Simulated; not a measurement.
# Mn3GaC (Pm-3m): from the listed cell to zero pressure

Aim: the volume at which the pressure of Mn3GaC (Pm-3m) vanishes.

Computed with an electronic-structure code (DFT PBE, scalar-relativistic, plane waves, PAW, unless a step's input says otherwise).

**Experimental background.**

The low-temperature phase is antiferromagnetic with k = (½,½,½): ferromagnetic (111) sheets alternate in spin direction along [111], as quoted from earlier work [1]. A calculation of this state needs a cell of at least two formula units.

The cubic lattice parameter, also quoted from earlier work, is 3.896 Å at 291 K [1]. This is a paramagnetic value, so neither an ordered nor a non-magnetic calculation matches it exactly. The magnetic order chosen matters, since the antiferromagnetic cell is about 0.5 % larger in volume than the ferromagnetic one [1].

Magnetization of a polycrystalline sample, annealed with added carbon, gives a second-order Curie transition at 242 K [1]. Carbon content can vary in this compound and affects its magnetic transitions.

Mn K-edge EXAFS splits the Mn–Mn distance into 3.1 Å and 2.74 Å; the shorter one drops abruptly to 2.69 Å at 175 K, which the source holds responsible for the antiferromagnetic order [1]. These are local distances in a partly distorted Mn sublattice. They can test a relaxed supercell, but not the ideal cubic cell, where all nearest Mn–Mn distances are equal.

Sources

[1] "Mechanism of magnetostructural transformation in multifunctional Mn$_3$GaC" (2017, arXiv:1708.09554)

The runs below aren't set against these values.

## Step 1: Starting point

Symmetry: Pm-3m, No. 221, cubic system. Conventional cell: a = 3.896 Å, b = 3.896 Å, c = 3.896 Å, α = 90.00°, β = 90.00°, γ = 90.00°. Mn (site symmetry 4/mmm) is surrounded by 2 C at 1.95 Å. Ga (site symmetry m-3m) has 12 Mn at 2.75 Å as nearest neighbours. C (site symmetry m-3m) has 6 Mn at 1.95 Å as nearest neighbours.

Structure file:

```xyz
5
Lattice="3.8960 0.0000 0.0000 0.0000 3.8960 0.0000 0.0000 0.0000 3.8960" Properties=species:S:1:pos:R:3 pbc="T T T"
Mn    0.0000    1.9480    1.9480
Mn    1.9480    0.0000    1.9480
Mn    1.9480    1.9480    0.0000
Ga    0.0000    0.0000    0.0000
C     1.9480    1.9480    1.9480
```

Starting moments: Mn 3.50 μB.

## Step 2: First run, at the start cell

input.yaml reads:

```yaml
crystal:
  lattice:
    - [3.896, 0.0, 0.0]
    - [0.0, 3.896, 0.0]
    - [0.0, 0.0, 3.896]
  atoms:
    - { symbol: Mn, position: [0.0, 0.5, 0.5], spin: 3.5 }
    - { symbol: Mn, position: [0.5, 0.0, 0.5], spin: 3.5 }
    - { symbol: Mn, position: [0.5, 0.5, 0.0], spin: 3.5 }
    - { symbol: Ga, position: [0.0, 0.0, 0.0] }
    - { symbol: C, position: [0.5, 0.5, 0.5] }
basis:
  ecutwfc: 420
  ecutrho_ratio: 4
kpoints:
  mp_grid: { grid: [10, 10, 10] }
hamiltonian:
  xc: pbe
scf:
  occupations: { method: gaussian, width: 0.05 }
output:
  forces: true
  stress: true
  eigenvalues: true
  populations: true
magnetization:
  spin_polarized: true
```

Run with:

```console
> dft run input.yaml --threads 2 --pin off --max-ram 5120MiB --backend cpu --events-out ev --progress --plain --runs-dir out
```

Standard output, shortened:

```text
Warning: RAYON_NUM_THREADS=2 ignored (pool sized by the plan → 2); use --threads N
[...]
Pseudopotentials: kind: paw
Pseudopotential: Mn, paw, valence charge 15, recommended cutoff 420 eV (normal), Mn.paw
Pseudopotential: Ga, paw, valence charge 13, recommended cutoff 420 eV (normal), Ga.paw
Pseudopotential: C, paw, valence charge 4, recommended cutoff 420 eV (normal), C.paw
Functional definition: PBE
[...]
Crystal: 5 atoms, lattice volume = 59.137 Å³
Basis set: ecut = 420 eV, 1189 PW (Γ), exchange–correlation on 54×54×54 points (8 copies of the dense FFT grid, shifted against one another)
Bands: 44, of which v1, the nominal top of the filled ones, is band 31 counted from 1 (30 counted from 0)
Symmetry: 48 space group operations
Space group: Pm-3m (ITA 221), of the structure as read, at distance tolerance 3.9e-5 Å
Magnetic group: BNS 221.92 (UNI 1594), of the structure as read, at distance tolerance 3.9e-5 Å
k-points: 56 of 1000
[...]
Starting moments: Σ|m| = 10.5 μB on 3 of 5 sites
[...]
SCF iter   1: F=—  HF=-15732.399704 eV  |F-HF|=—  |Δ(HF+E_count)|=         —  Δρ=1.68e-1 (↑1.68e-1 ↓1.06e-1)  dr2=6.84e0  dr2_m=9.36e0  M=4.845 μB ∫|m|=5.385 μB  β_m=0.30  ethr=3.10e-3  ⟨swp⟩=6.1  Hψ=16461  notcnv=0  defer=5
[...]
spin=Collinear: Kerker preconditioning applied to the charge; magnetization (m = ρ↑ − ρ↓) channel mixes plain (no charge-response kernel on spin).
[...]
SCF converged after 15 iterations
Magnetization: 5.8588 μB (33.9294 up, 28.0706 down)
Absolute magnetization: 6.6516 μB (∫|ρ↑−ρ↓|, with the PAW one-centre terms)
Spin contamination: 0.1249 ħ² per cell (⟨S²⟩ above its minimum at these occupations)
Per-site moments (μB) at R_I (Å): [(1.800758087237256, 0.80355), (1.800758087237257, 0.80355), (1.800758087237257, 0.80355), (-0.12401225251169327, 1.1363913080449004), (-0.16394485482142662, 0.80355)]
Free energy (F): -15730.899147 eV
[...]
E sigma→0 (E₀):  -15730.895333 eV
Entropy (-TS):   -0.007628 eV (-1.526 meV/atom)
Fermi energy:    15.537925 eV
[...]
--- Forces (eV/Å), atoms counted from 1 ---
  atom   1  Mn     0.00000000     0.00000000     0.00000000
  atom   2  Mn     0.00000000    -0.00000000     0.00000000
  atom   3  Mn     0.00000000    -0.00000000     0.00000000
  atom   4  Ga    -0.00000000     0.00000000     0.00000000
  atom   5  C      0.00000000    -0.00000000     0.00000000
[...]
--- Stress (GPa, compression-positive) ---
       -7.678658       0.000000       0.000000
        0.000000      -7.678658       0.000000
        0.000000       0.000000      -7.678658
  P = ⅓ Tr σ = -7.6787 GPa (-76.787 kbar)
--- Band table (eV; the first three rows and the last of 112) ---
[...]
--- Löwdin populations: 5 sites ---
  site symbol       q [e]    m [muB]
     0     Mn     14.3712     2.1548
     1     Mn     14.3712     2.1548
     2     Mn     14.3712     2.1548
     3     Ga     13.7981    -0.3227
     4      C      4.7607    -0.2659
  spilling = 0.005284 (of n_electrons = 62.000000)
```

Wall time 49 s (2 threads of Arm Neoverse V1, shared host); peak memory 1 GiB.

Read off: volume 11.827 Å³/atom, pressure -7.68 GPa, metallic, moments in the atoms' spheres Mn 1.80; Ga -0.12; C -0.16 μB.

## Step 3: Volume adjusted, run 2

input.yaml reads:

```yaml
crystal:
  lattice:
    - [3.8283520849, 0.0, 0.0]
    - [0.0, 3.8283520849, 0.0]
    - [0.0, 0.0, 3.8283520849]
  atoms:
    - { symbol: Mn, position: [0.0, 0.5, 0.5], spin: 1.98 }
    - { symbol: Mn, position: [0.5, 0.0, 0.5], spin: 1.98 }
    - { symbol: Mn, position: [0.5, 0.5, 0.0], spin: 1.98 }
    - { symbol: Ga, position: [0.0, 0.0, 0.0] }
    - { symbol: C, position: [0.5, 0.5, 0.5] }
basis:
  ecutwfc: 420
  ecutrho_ratio: 4
kpoints:
  mp_grid: { grid: [10, 10, 10] }
hamiltonian:
  xc: pbe
scf:
  occupations: { method: gaussian, width: 0.05 }
output:
  forces: true
  stress: true
  eigenvalues: true
  populations: true
magnetization:
  spin_polarized: true
```

Run with:

```console
> dft run input.yaml --threads 2 --pin off --max-ram 5120MiB --backend cpu --events-out ev --progress --plain --runs-dir out
```

Standard output:

```text
Warning: RAYON_NUM_THREADS=2 ignored (pool sized by the plan → 2); use --threads N
Engine: dft, aarch64-unknown-linux-gnu
[... 5 set-up lines as earlier in the session ...]
  parameter kappa = 0.804
  parameter beta = 0.06672455060314922
  exchange = pbe_x(kappa = kappa, mu = beta*pi^2/3)
  correlation = pbe_c(beta = beta)
Crystal: 5 atoms, lattice volume = 56.109 Å³
Basis set: ecut = 420 eV, 1045 PW (Γ), exchange–correlation on 54×54×54 points (8 copies of the dense FFT grid, shifted against one another)
Bands: 41, of which v1, the nominal top of the filled ones, is band 31 counted from 1 (30 counted from 0)
[... 1 set-up line as earlier in the session ...]
Space group: Pm-3m (ITA 221), of the structure as read, at distance tolerance 3.8e-5 Å
Magnetic group: BNS 221.92 (UNI 1594), of the structure as read, at distance tolerance 3.8e-5 Å
k-points: 56 of 1000
Non-local potential: Mn, projectors of the file, l = 0: 3, l = 1: 2, l = 2: 3, l = 3: 1
Non-local potential: Ga, projectors of the file, l = 0: 2, l = 1: 2, l = 2: 3, l = 3: 1
Non-local potential: C, projectors of the file, l = 0: 2, l = 1: 2, l = 2: 1
PAW form: soft (Blöchl's): semilocal exchange-correlation on the pseudo side does not see the compensation charge
PAW one-centre angular grid: Mn, 590 points (default); XC on 64 Gauss nodes
PAW one-centre angular grid: Ga, 590 points (default); XC on 64 Gauss nodes
PAW one-centre angular grid: C, 110 points (default); XC on 64 Gauss nodes
Initial density: superposition of atomic densities (chi_scale 0.1, normalization cell, long waves kept (reshape's long-wave potential 0.01 eV rms))
Starting moments: Σ|m| = 5.94 μB on 3 of 5 sites
Initial wavefunctions: pseudopotential atomic-orbital guess
Functional: x = pbe(κ = 0.804, μ = 0.2195149727645171), c = pbe(β = 0.06672455060314922)
SCF iter   1: F=—  HF=-15731.229305 eV  |F-HF|=—  |Δ(HF+E_count)|=         —  Δρ=9.51e-2 (↑9.51e-2 ↓4.72e-2)  dr2=7.70e0  dr2_m=1.33e0  M=3.761 μB ∫|m|=4.089 μB  β_m=0.30  ethr=3.10e-3  ⟨swp⟩=5.4  Hψ=15201  notcnv=0  defer=4
Mixer restart at iter 1: flushing history
preconditioner: auto → Kerker (q_TF=auto, 2.774 Å⁻¹)  [metal: Δε(μ)=0.022 eV  Ē_g=9.717 eV  σ=0.050 eV  W_gap=0.24  n_scr=18 (ndim 8)  ℏωp=30.6 eV  f_vac=0.000  D(μ)=2.69/eV (n_scr^D=26)]
spin=Collinear: Kerker preconditioning applied to the charge; magnetization (m = ρ↑ − ρ↓) channel mixes plain (no charge-response kernel on spin).
SCF iter   2: F=—  HF=-15728.643778 eV  |F-HF|=—  |Δ(HF+E_count)|=    2.59e0  Δρ=3.77e-2 (↑3.77e-2 ↓3.11e-2)  dr2=1.86e0  dr2_m=3.42e-1  M=4.104 μB ∫|m|=4.505 μB  β_m=0.39  ethr=3.10e-3  ⟨swp⟩=3.0  Hψ=8021  notcnv=0  defer=263
SCF iter   3: F=—  HF=-15729.809616 eV  |F-HF|=—  |Δ(HF+E_count)|=    1.17e0  Δρ=1.82e-2 (↑1.64e-2 ↓1.82e-2)  dr2=6.48e-1  dr2_m=5.07e-2  M=4.259 μB ∫|m|=4.729 μB  β_m=0.68  ethr=3.00e-3  ⟨swp⟩=2.2  Hψ=6371  notcnv=0  defer=260
SCF iter   4: F=—  HF=-15731.047466 eV  |F-HF|=—  |Δ(HF+E_count)|=    1.24e0  Δρ=1.07e-2 (↑1.07e-2 ↓8.30e-3)  dr2=3.02e-1  dr2_m=2.82e-3  M=4.265 μB ∫|m|=4.792 μB  β_m=0.84  ethr=1.05e-3  ⟨swp⟩=3.0  Hψ=7493  notcnv=0  defer=252
SCF iter   5: F=—  HF=-15731.038648 eV  |F-HF|=—  |Δ(HF+E_count)|=   8.82e-3  Δρ=1.16e-2 (↑1.16e-2 ↓3.59e-3)  dr2=7.94e-2  dr2_m=1.15e-2  M=4.076 μB ∫|m|=4.615 μB  β_m=0.79  ethr=4.87e-4  ⟨swp⟩=3.0  Hψ=8581  notcnv=0  defer=248
SCF iter   6: F=—  HF=-15731.053467 eV  |F-HF|=—  |Δ(HF+E_count)|=         —  Δρ=8.39e-3 (↑8.39e-3 ↓2.27e-3)  dr2=4.25e-2  dr2_m=5.99e-3  M=4.074 μB ∫|m|=4.608 μB  β_m=0.79  ethr=1.28e-4  ⟨swp⟩=2.1  Hψ=8079  notcnv=0  defer=237
Mixer restart at iter 6: flushing history
SCF iter   7: F=—  HF=-15731.061298 eV  |F-HF|=—  |Δ(HF+E_count)|=   7.83e-3  Δρ=4.62e-3 (↑4.62e-3 ↓1.28e-3)  dr2=8.04e-3  dr2_m=2.17e-3  M=4.151 μB ∫|m|=4.691 μB  β_m=0.65  ethr=6.85e-5  ⟨swp⟩=2.9  Hψ=9171  notcnv=0  defer=237
SCF iter   8: F=—  HF=-15731.054870 eV  |F-HF|=—  |Δ(HF+E_count)|=   6.43e-3  Δρ=4.36e-4 (↑4.36e-4 ↓3.77e-4)  dr2=1.93e-4  dr2_m=3.18e-6  M=4.116 μB ∫|m|=4.652 μB  β_m=0.82  ethr=1.30e-5  ⟨swp⟩=2.0  Hψ=8467  notcnv=0  defer=237
SCF iter   9: F=—  HF=-15731.054790 eV  |F-HF|=—  |Δ(HF+E_count)|=   7.94e-5  Δρ=5.43e-4 (↑5.43e-4 ↓1.72e-4)  dr2=1.16e-4  dr2_m=2.82e-5  M=4.118 μB ∫|m|=4.654 μB  β_m=0.86  ethr=3.12e-7  ⟨swp⟩=2.1  Hψ=7670  notcnv=0  defer=237
SCF iter  10: F=—  HF=-15731.054772 eV  |F-HF|=—  |Δ(HF+E_count)|=   1.83e-5  Δρ=1.39e-4 (↑1.39e-4 ↓1.09e-4)  dr2=2.13e-5  dr2_m=8.18e-7  M=4.115 μB ∫|m|=4.651 μB  β_m=0.70  ethr=1.87e-7  ⟨swp⟩=2.2  Hψ=7114  notcnv=0  defer=237
SCF iter  11: F=—  HF=-15731.054668 eV  |F-HF|=—  |Δ(HF+E_count)|=   1.04e-4  Δρ=3.04e-5 (↑3.04e-5 ↓2.07e-5)  dr2=2.08e-6  dr2_m=3.66e-8  M=4.115 μB ∫|m|=4.651 μB  β_m=0.85  ethr=3.44e-8  ⟨swp⟩=2.0  Hψ=6725  notcnv=0  defer=237
SCF iter  12: F=—  HF=-15731.054669 eV  |F-HF|=—  |Δ(HF+E_count)|=   5.95e-7  Δρ=8.85e-6 (↑8.85e-6 ↓7.21e-6)  dr2=1.26e-7  dr2_m=9.70e-10  M=4.115 μB ∫|m|=4.651 μB  β_m=0.93  ethr=3.36e-9  ⟨swp⟩=2.0  Hψ=6085  notcnv=0  defer=237
SCF iter  13: F=—  HF=-15731.054669 eV  |F-HF|=—  |Δ(HF+E_count)|=   6.17e-8  Δρ=5.20e-6 (↑5.20e-6 ↓1.91e-6)  dr2=2.06e-8  dr2_m=1.88e-9  M=4.115 μB ∫|m|=4.651 μB  β_m=0.96  ethr=2.03e-10  ⟨swp⟩=2.0  Hψ=6522  notcnv=0  defer=237
SCF iter  14: F=-15731.054669 eV  HF=-15731.054669 eV  |F-HF|=2.09e-10  |Δ(HF+E_count)|=   1.17e-9  Δρ=3.95e-7 (↑3.95e-7 ↓3.12e-7)  dr2=2.92e-10  dr2_m=3.52e-12  M=4.115 μB ∫|m|=4.651 μB  ethr=3.32e-11  ⟨swp⟩=8.0  Hψ=18096  notcnv=0
SCF 1 converged in 14 iterations: F = -15731.054669 eV  dr2 = 2.92e-10
SCF converged after 14 iterations
Magnetization: 4.1150 μB (33.0575 up, 28.9425 down)
Absolute magnetization: 4.6439 μB (∫|ρ↑−ρ↓|, with the PAW one-centre terms)
Spin contamination: 0.0623 ħ² per cell (⟨S²⟩ above its minimum at these occupations)
Per-site moments (μB) at R_I (Å): [(1.2493538026619515, 0.789597617510625), (1.2493538026619508, 0.789597617510625), (1.2493538026619522, 0.789597617510625), (-0.08107176153241617, 1.1166596595010094), (-0.11186105134875816, 0.789597617510625)]
Free energy (F): -15731.054669 eV
Harris-Foulkes:  -15731.054669 eV  (|F-HF|=2.09e-10)
Internal energy: -15731.049755 eV  (E = F + TS)
E sigma→0 (E₀):  -15731.052212 eV
Entropy (-TS):   -0.004913 eV (-0.983 meV/atom)
Fermi energy:    16.337961 eV
--- Per-component energies (eV) ---
  E_band       = -570.777882
  E_kinetic    = 1130.628243
  E_local      = -7023.435644  (includes V_loc(G=0)·N_el)
  E_nonlocal   = 1170.033023
  E_hartree    = 3010.826348
  E_xc         = -462.755943
  E_vxc        = -560.474266  (∫ρ·V_xc dr)
  E_paw        = -5984.876778  (= ΣΔE_a)
  E_vpaw       = -1309.180876  (= ΣTr[D̂ρ^β])
  E_aug_tail   = 0.000015  (compensation charges beyond the density's cutoff)
  E_ewald      = -7571.469019
  E_smearing   = -0.004913  (= −TS)
  E_closure    = 0.000000  (closes the sum)
  Σ components = -15731.054669   (vs F -15731.054669, Δ=0.00e0)
--- Forces (eV/Å), atoms counted from 1 ---
  atom   1  Mn     0.00000000    -0.00000000    -0.00000000
  atom   2  Mn    -0.00000000    -0.00000000    -0.00000000
  atom   3  Mn     0.00000000     0.00000000    -0.00000000
  atom   4  Ga    -0.00000000     0.00000000     0.00000000
  atom   5  C      0.00000000    -0.00000000    -0.00000000
  max |Σ_I F_I| component: 1.00e-28 eV/Å
--- Stress (GPa, compression-positive) ---
       -3.623230       0.000000       0.000000
        0.000000      -3.623230      -0.000000
       -0.000000      -0.000000      -3.623230
  P = ⅓ Tr σ = -3.6232 GPa (-36.232 kbar)
--- Band table (eV; the first three rows and the last of 112) ---
  k-point 0 ↑: bands = ["-63.5905", "-63.5356", "-63.5356", "-32.4624", "-32.4624", "-32.4624", "-32.2862", "-32.2862", "-32.2862", "-32.2297", "-32.2297", "-32.2297", "1.7407", "1.7407", "1.7614", "1.7614", "1.7614", "2.8335", "7.8257", "13.0736", "13.0736", "13.0736", "13.2686", "13.2686", "13.2686", "13.3642", "13.3642", "15.2813", "15.2813", "15.2813", "15.6082", "15.6082", "16.7930", "16.9181", "16.9181", "16.9181", "19.3826", "19.3826", "19.3826", "19.6002", "23.1907"]
  k-point 1 ↑: bands = ["-63.5893", "-63.5368", "-63.5356", "-32.4594", "-32.4594", "-32.4572", "-32.2871", "-32.2871", "-32.2864", "-32.2355", "-32.2319", "-32.2319", "1.7420", "1.7454", "1.7618", "1.7619", "1.7619", "2.9091", "7.8818", "12.7164", "12.9168", "12.9168", "13.0972", "13.3408", "13.3408", "13.4364", "13.4678", "15.2495", "15.3008", "15.3008", "15.6010", "15.6087", "16.7404", "16.9183", "16.9725", "16.9725", "18.9996", "19.5175", "19.5175", "20.0504", "23.2015"]
  k-point 2 ↑: bands = ["-63.5859", "-63.5402", "-63.5356", "-32.4511", "-32.4511", "-32.4422", "-32.2899", "-32.2899", "-32.2871", "-32.2519", "-32.2374", "-32.2374", "1.7453", "1.7575", "1.7628", "1.7630", "1.7630", "3.1216", "8.0224", "11.8806", "12.6754", "12.6754", "13.1625", "13.2660", "13.3664", "13.3664", "13.6424", "15.1626", "15.3416", "15.3416", "15.4042", "15.6080", "16.5872", "16.9186", "17.1383", "17.1383", "18.9149", "19.8722", "19.8722", "20.3611", "23.2362"]
  k-point 55 ↓: bands = ["-61.9823", "-61.9823", "-61.9823", "-31.4144", "-31.0568", "-31.0568", "-30.6972", "-30.6972", "-30.6972", "-30.4987", "-30.4987", "-30.4987", "1.7209", "1.7209", "1.7209", "1.7963", "1.7963", "5.7654", "9.7463", "9.7463", "9.7463", "10.0122", "14.2018", "14.2018", "14.2018", "15.6788", "15.6788", "15.6788", "15.7742", "15.7742", "15.7742", "17.6433", "17.6433", "17.9949", "17.9949", "17.9949", "19.3959", "20.2783", "20.2783", "20.2783", "27.5731"]
--- Löwdin populations: 5 sites ---
  site symbol       q [e]    m [muB]
     0     Mn     14.4051     1.5056
     1     Mn     14.4051     1.5056
     2     Mn     14.4051     1.5056
     3     Ga     13.7438    -0.2185
     4      C      4.7165    -0.1784
  spilling = 0.005233 (of n_electrons = 62.000000)
```

Wall time 17 s (2 threads of Arm Neoverse V1, shared host); peak memory 0.53 GiB.

This gives: volume 11.222 Å³/atom, pressure -3.62 GPa, metallic, moments in the atoms' spheres Mn 1.25; Ga -0.08; C -0.11 μB.

(Continued in part 2 of 2.)
